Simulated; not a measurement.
# Ti3Al: a line through a two-coordinate scan

Aim: follow the energy of Ti3Al (P6_3/mmc, No. 194; 8 atoms in the cell) along one coordinate, lattice constant a (and b), with the other held at lattice constant c = 5.160 Å.

The COD entry's cell or inner coordinates are ideal or old and differ from later refinements, so a difference from it is no clean test against experiment.

Method: DFT PBEsol, scalar-relativistic, plane waves, PAW.

15 further runs of the same task are left out: 15 set aside as unsound or not needed.

## Step 1: The structure to begin with

The structure is hexagonal, space group P6_3/mmc (No. 194). Conventional cell: a = 5.687 Å, b = 5.687 Å, c = 4.607 Å, α = 90.00°, β = 90.00°, γ = 120.00°. Ti (site symmetry mm2) is surrounded by 8 Ti at 2.79 to 2.89 Å and 4 Al at 2.81 to 2.84 Å. Al (site symmetry -6m2) has 12 Ti at 2.81 to 2.84 Å as nearest neighbours.

Structure file:

```cif
data_structure
_symmetry_space_group_name_H-M 'P6_3/mmc'
_symmetry_Int_Tables_number 194
_cell_length_a 5.6872
_cell_length_b 5.6872
_cell_length_c 4.6073
_cell_angle_alpha 90.000
_cell_angle_beta 90.000
_cell_angle_gamma 120.000
_cell_volume 129.05
loop_
_atom_site_label
_atom_site_type_symbol
_atom_site_symmetry_multiplicity
_atom_site_Wyckoff_symbol
_atom_site_fract_x
_atom_site_fract_y
_atom_site_fract_z
_atom_site_occupancy
Ti1 Ti 6 h 0.83033 0.16967 0.25000 1
Al1 Al 2 c 0.33333 0.66667 0.25000 1
```

It is the result of an earlier relaxation at this level (volume 16.13 Å³/atom; gap on the mesh: none (metal)).

## Step 2: Plan of the line

The energy is mapped over the lattice constants a and c of the conventional cell.

The axes are (1) lattice constant a (and b): 7 values from 5.517 to 5.858 Å; (2) lattice constant c: 7 values from 4.054 to 5.160 Å.

Nothing else is relaxed (fractional coordinates fixed). Energies count from the relaxed crystal. Points are written as (first, second).

## Step 3: The run at (5.517 Å, 5.160 Å)

input.yaml

```yaml
crystal:
  lattice:
    - [5.5166, 0.0, 0.0]
    - [-2.7583, 4.7775157425, 0.0]
    - [0.0, 0.0, 5.1602]
  atoms:
    - { symbol: Ti, position: [0.8303330959, 0.1696669041, 0.25] }
    - { symbol: Ti, position: [0.6606661917, 0.8303330959, 0.75] }
    - { symbol: Ti, position: [0.8303330959, 0.6606661917, 0.25] }
    - { symbol: Ti, position: [0.1696669041, 0.8303330959, 0.75] }
    - { symbol: Ti, position: [0.3393338083, 0.1696669041, 0.25] }
    - { symbol: Ti, position: [0.1696669041, 0.3393338083, 0.75] }
    - { symbol: Al, position: [0.3333333333, 0.6666666667, 0.25] }
    - { symbol: Al, position: [0.6666666667, 0.3333333333, 0.75] }
basis:
  ecutwfc: 520.0
kpoints:
  mp_grid: { grid: [9, 9, 10] }
hamiltonian:
  xc: pbesol
  pseudopotentials: { kind: paw, paw: { folder: soft_1 } }
scf:
  occupations: { method: gaussian, width: 0.15 }
output:
  forces: true
  stress: true
  eigenvalues: true
```

Started as:

```sh
$ dft run input.yaml --threads 4 --pin off --max-ram 8192MiB --backend cpu --events-out ev --progress --plain --runs-dir out
```

The log of the run (excerpt; [...] marks lines left out):

```text
Warning: <dir> the record states the generating functional pbe (its physics header spells it `PBE`), which answers neither for hamiltonian.xc's functional nor for the pbesol family's — results may be inconsistent (PPs are generated against a specific XC)
[...]
Warning: RAYON_NUM_THREADS=4 ignored (pool sized by the plan → 4); use --threads N
[...]
Pseudopotentials: kind: paw
Pseudopotential: Ti, paw, valence charge 12, recommended cutoff 420 eV (normal), <dir>
Pseudopotential: Al, paw, valence charge 3, recommended cutoff 420 eV (normal), <dir>
Functional definition: PBEsol
[...]
Crystal: 8 atoms, lattice volume = 136.000 Å³
Basis set: ecut = 520 eV, 3637 PW (Γ), exchange–correlation on 90×90×80 points (8 copies of the dense FFT grid, shifted against one another)
Bands: 47, of which v1, the nominal top of the filled ones, is band 39 counted from 1 (38 counted from 0)
Symmetry: 24 space group operations
Space group: P63/mmc (ITA 194), of the structure as read, at distance tolerance 5.1e-5 Å
k-points: 72 of 810
[...]
SCF iter   1: F=—  HF=-15894.966853 eV  |F-HF|=—  |Δ(HF+E_count)|=         —  Δρ=5.19e-2  dr2=3.51e0  ethr=3.10e-3  ⟨swp⟩=7.6  Hψ=12573  notcnv=0
[...]
SCF iter   8: F=-15893.749005 eV  HF=-15893.749005 eV  |F-HF|=1.21e-9  |Δ(HF+E_count)|=   1.98e-8  Δρ=1.72e-6  dr2=3.23e-9  ethr=1.28e-10  ⟨swp⟩=8.6  Hψ=12500  notcnv=0
[...]
SCF converged after 8 iterations
Free energy (F): -15893.749005 eV
[...]
E sigma→0 (E₀):  -15893.708480 eV
Entropy (-TS):   -0.081050 eV (-10.131 meV/atom)
Fermi energy:    11.754331 eV
[...]
--- Forces (eV/Å), atoms counted from 1 ---
  atom   1  Ti     0.06610302    -0.03816460    -0.00000000
  atom   2  Ti     0.06610302     0.03816460    -0.00000000
  atom   3  Ti     0.00000000     0.07632919     0.00000000
  atom   4  Ti    -0.06610302     0.03816460     0.00000000
  atom   5  Ti    -0.06610302    -0.03816460     0.00000000
  atom   6  Ti    -0.00000000    -0.07632919     0.00000000
  atom   7  Al    -0.00000000     0.00000000    -0.00000000
  atom   8  Al     0.00000000    -0.00000000     0.00000000
[...]
--- Stress (GPa, compression-positive) ---
        3.282309       0.000000       0.000000
       -0.000000       3.282309       0.000000
        0.000000       0.000000     -19.585138
  P = ⅓ Tr σ = -4.3402 GPa (-43.402 kbar)
--- Band table (eV; the first three rows and the last of 72) ---
[...]
```

Wall time 11 s (4 threads of Arm Neoverse V1, shared host); peak memory 0.84 GiB.

That is 134 meV/atom from the zero.

## Step 4: The same system, input altered

input.yaml, as its differences from that of step 3:

```diff
@@ -6,3 +6,3 @@
   atoms:
-    - { symbol: Ti, position: [0.8303330959, 0.1696669041, 0.25] }
+    - { symbol: Ti, position: [0.8303330959, 0.1696669041, 0.25], spin: 2.0 }
     - { symbol: Ti, position: [0.6606661917, 0.8303330959, 0.75] }
@@ -23,5 +23,6 @@
   occupations: { method: gaussian, width: 0.15 }
+  max_iter: 80
 output:
   forces: true
+  eigenvalues: true
   stress: true
-  eigenvalues: true
```

Started as:

```sh
$ dft run input.yaml --threads 4 --pin off --max-ram 8192MiB --backend cpu --events-out ev --progress --plain --runs-dir out
```

The log of the run:

```text
Error: inconsistent input (magnetization.spin_polarized): false but per-atom `spin:`, `per_species`, `initial_magnetization`, `magnetic_field`, or `spin_locking` is set
```

Wall time 0.03 s (4 threads of Arm Neoverse V1, shared host); peak memory 0.031 GiB.

## Step 5: Why it ended so

The run ended at the input check. The line that matters: «inconsistent input (magnetization.spin_polarized): false but per-atom `spin:`, `per_species`, `initial_magnetization`, `magnetic_field`, or `spin_locking` is set»

Starting moments are given, but spin polarisation is off.

What to do: switch spin polarisation on, or remove the moments.

## Step 6: The run at (5.573 Å, 5.160 Å)

input.yaml, as its differences from that of step 3:

```diff
@@ -2,4 +2,4 @@
   lattice:
-    - [5.5166, 0.0, 0.0]
-    - [-2.7583, 4.7775157425, 0.0]
+    - [5.5734, 0.0, 0.0]
+    - [-2.7867, 4.8267059855, 0.0]
     - [0.0, 0.0, 5.1602]
```

Started as:

```sh
$ dft run input.yaml --threads 4 --pin off --max-ram 8192MiB --backend cpu --events-out ev --progress --plain --runs-dir out
```

The log of the run (excerpt; [...] marks lines left out):

```text
Warning: <dir> the record states the generating functional pbe (its physics header spells it `PBE`), which answers neither for hamiltonian.xc's functional nor for the pbesol family's — results may be inconsistent (PPs are generated against a specific XC)
[...]
Warning: RAYON_NUM_THREADS=4 ignored (pool sized by the plan → 4); use --threads N
[...]
[... 4 set-up lines as earlier in the session ...]
[...]
Crystal: 8 atoms, lattice volume = 138.815 Å³
Basis set: ecut = 520 eV, 3757 PW (Γ), exchange–correlation on 90×90×80 points (8 copies of the dense FFT grid, shifted against one another)
Bands: 47, of which v1, the nominal top of the filled ones, is band 39 counted from 1 (38 counted from 0)
[... 1 set-up line as earlier in the session ...]
Space group: P63/mmc (ITA 194), of the structure as read, at distance tolerance 5.2e-5 Å
k-points: 72 of 810
[...]
SCF iter   8: F=-15893.779143 eV  HF=-15893.779143 eV  |F-HF|=1.54e-9  |Δ(HF+E_count)|=   2.73e-8  Δρ=1.83e-6  dr2=4.01e-9  ethr=1.28e-10  ⟨swp⟩=8.6  Hψ=12791  notcnv=0
[...]
SCF converged after 8 iterations
Free energy (F): -15893.779143 eV
[...]
E sigma→0 (E₀):  -15893.738628 eV
Entropy (-TS):   -0.081031 eV (-10.129 meV/atom)
Fermi energy:    11.467555 eV
[...]
--- Forces (eV/Å), atoms counted from 1 ---
  atom   1  Ti     0.04902652    -0.02830547     0.00000000
  atom   2  Ti     0.04902652     0.02830547     0.00000000
  atom   3  Ti     0.00000000     0.05661095     0.00000000
  atom   4  Ti    -0.04902652     0.02830547     0.00000000
  atom   5  Ti    -0.04902652    -0.02830547     0.00000000
  atom   6  Ti    -0.00000000    -0.05661095     0.00000000
  atom   7  Al    -0.00000000     0.00000000     0.00000000
  atom   8  Al    -0.00000000    -0.00000000     0.00000000
[...]
--- Stress (GPa, compression-positive) ---
        0.200682      -0.000000       0.000000
        0.000000       0.200682       0.000000
        0.000000       0.000000     -19.971680
  P = ⅓ Tr σ = -6.5234 GPa (-65.234 kbar)
--- Band table (eV; the first three rows and the last of 72) ---
[...]
```

Run time: 13 s. Hardware: 4 threads of Arm Neoverse V1, shared host; peak memory 0.84 GiB.

That is 130 meV/atom from the zero.

## Step 7: The run at (5.630 Å, 5.160 Å)

input.yaml, as its differences from that of step 6:

```diff
@@ -2,4 +2,4 @@
   lattice:
-    - [5.5734, 0.0, 0.0]
-    - [-2.7867, 4.8267059855, 0.0]
+    - [5.6303, 0.0, 0.0]
+    - [-2.81515, 4.8759828309, 0.0]
     - [0.0, 0.0, 5.1602]
```

Started as:

```sh
$ dft run input.yaml --threads 4 --pin off --max-ram 8192MiB --backend cpu --events-out ev --progress --plain --runs-dir out
```

The log of the run (excerpt; [...] marks lines left out):

```text
[...]
SCF converged after 8 iterations
Free energy (F): -15893.757270 eV
[...]
E sigma→0 (E₀):  -15893.716775 eV
Entropy (-TS):   -0.080991 eV (-10.124 meV/atom)
Fermi energy:    11.188020 eV
[...]
--- Forces (eV/Å), atoms counted from 1 ---
  atom   1  Ti     0.03451842    -0.01992922     0.00000000
  atom   2  Ti     0.03451842     0.01992922    -0.00000000
  atom   3  Ti     0.00000000     0.03985844     0.00000000
  atom   4  Ti    -0.03451842     0.01992922     0.00000000
  atom   5  Ti    -0.03451842    -0.01992922     0.00000000
  atom   6  Ti     0.00000000    -0.03985844     0.00000000
  atom   7  Al    -0.00000000    -0.00000000    -0.00000000
  atom   8  Al     0.00000000     0.00000000     0.00000000
[...]
--- Stress (GPa, compression-positive) ---
       -2.612210      -0.000000       0.000000
       -0.000000      -2.612210       0.000000
        0.000000       0.000000     -20.310967
  P = ⅓ Tr σ = -8.5118 GPa (-85.118 kbar)
--- Band table (eV; the first three rows and the last of 72) ---
[...]
```

It took 11 s on 4 threads of Arm Neoverse V1, shared host; peak memory 0.85 GiB.

Energy on the map's scale: 133 meV/atom.

## Step 8: The run at (5.687 Å, 5.160 Å)

input.yaml, as its differences from that of step 7:

```diff
@@ -2,4 +2,4 @@
   lattice:
-    - [5.6303, 0.0, 0.0]
-    - [-2.81515, 4.8759828309, 0.0]
+    - [5.6871736724, 0.0, 0.0]
+    - [-2.8435868362, 4.925236876, 0.0]
     - [0.0, 0.0, 5.1602]
```

Started as:

```sh
$ dft run input.yaml --threads 4 --pin off --max-ram 8192MiB --backend cpu --events-out ev --progress --plain --runs-dir out
```

The log of the run (excerpt; [...] marks lines left out):

```text
[...]
SCF converged after 8 iterations
Free energy (F): -15893.687024 eV
[...]
E sigma→0 (E₀):  -15893.646540 eV
Entropy (-TS):   -0.080967 eV (-10.121 meV/atom)
Fermi energy:    10.916063 eV
[...]
--- Forces (eV/Å), atoms counted from 1 ---
  atom   1  Ti     0.02244788    -0.01296029     0.00000000
  atom   2  Ti     0.02244788     0.01296029     0.00000000
  atom   3  Ti    -0.00000000     0.02592058     0.00000000
  atom   4  Ti    -0.02244788     0.01296029     0.00000000
  atom   5  Ti    -0.02244788    -0.01296029     0.00000000
  atom   6  Ti     0.00000000    -0.02592058     0.00000000
  atom   7  Al    -0.00000000    -0.00000000     0.00000000
  atom   8  Al    -0.00000000     0.00000000     0.00000000
[...]
--- Stress (GPa, compression-positive) ---
       -5.167422       0.000000       0.000000
        0.000000      -5.167422       0.000000
        0.000000       0.000000     -20.607165
  P = ⅓ Tr σ = -10.3140 GPa (-103.140 kbar)
--- Band table (eV; the first three rows and the last of 72) ---
[...]
```

It took 12 s on 4 threads of Arm Neoverse V1, shared host; peak memory 0.86 GiB.

On the map this point reads 142 meV/atom.

(Part 1 of 2 ends here.)
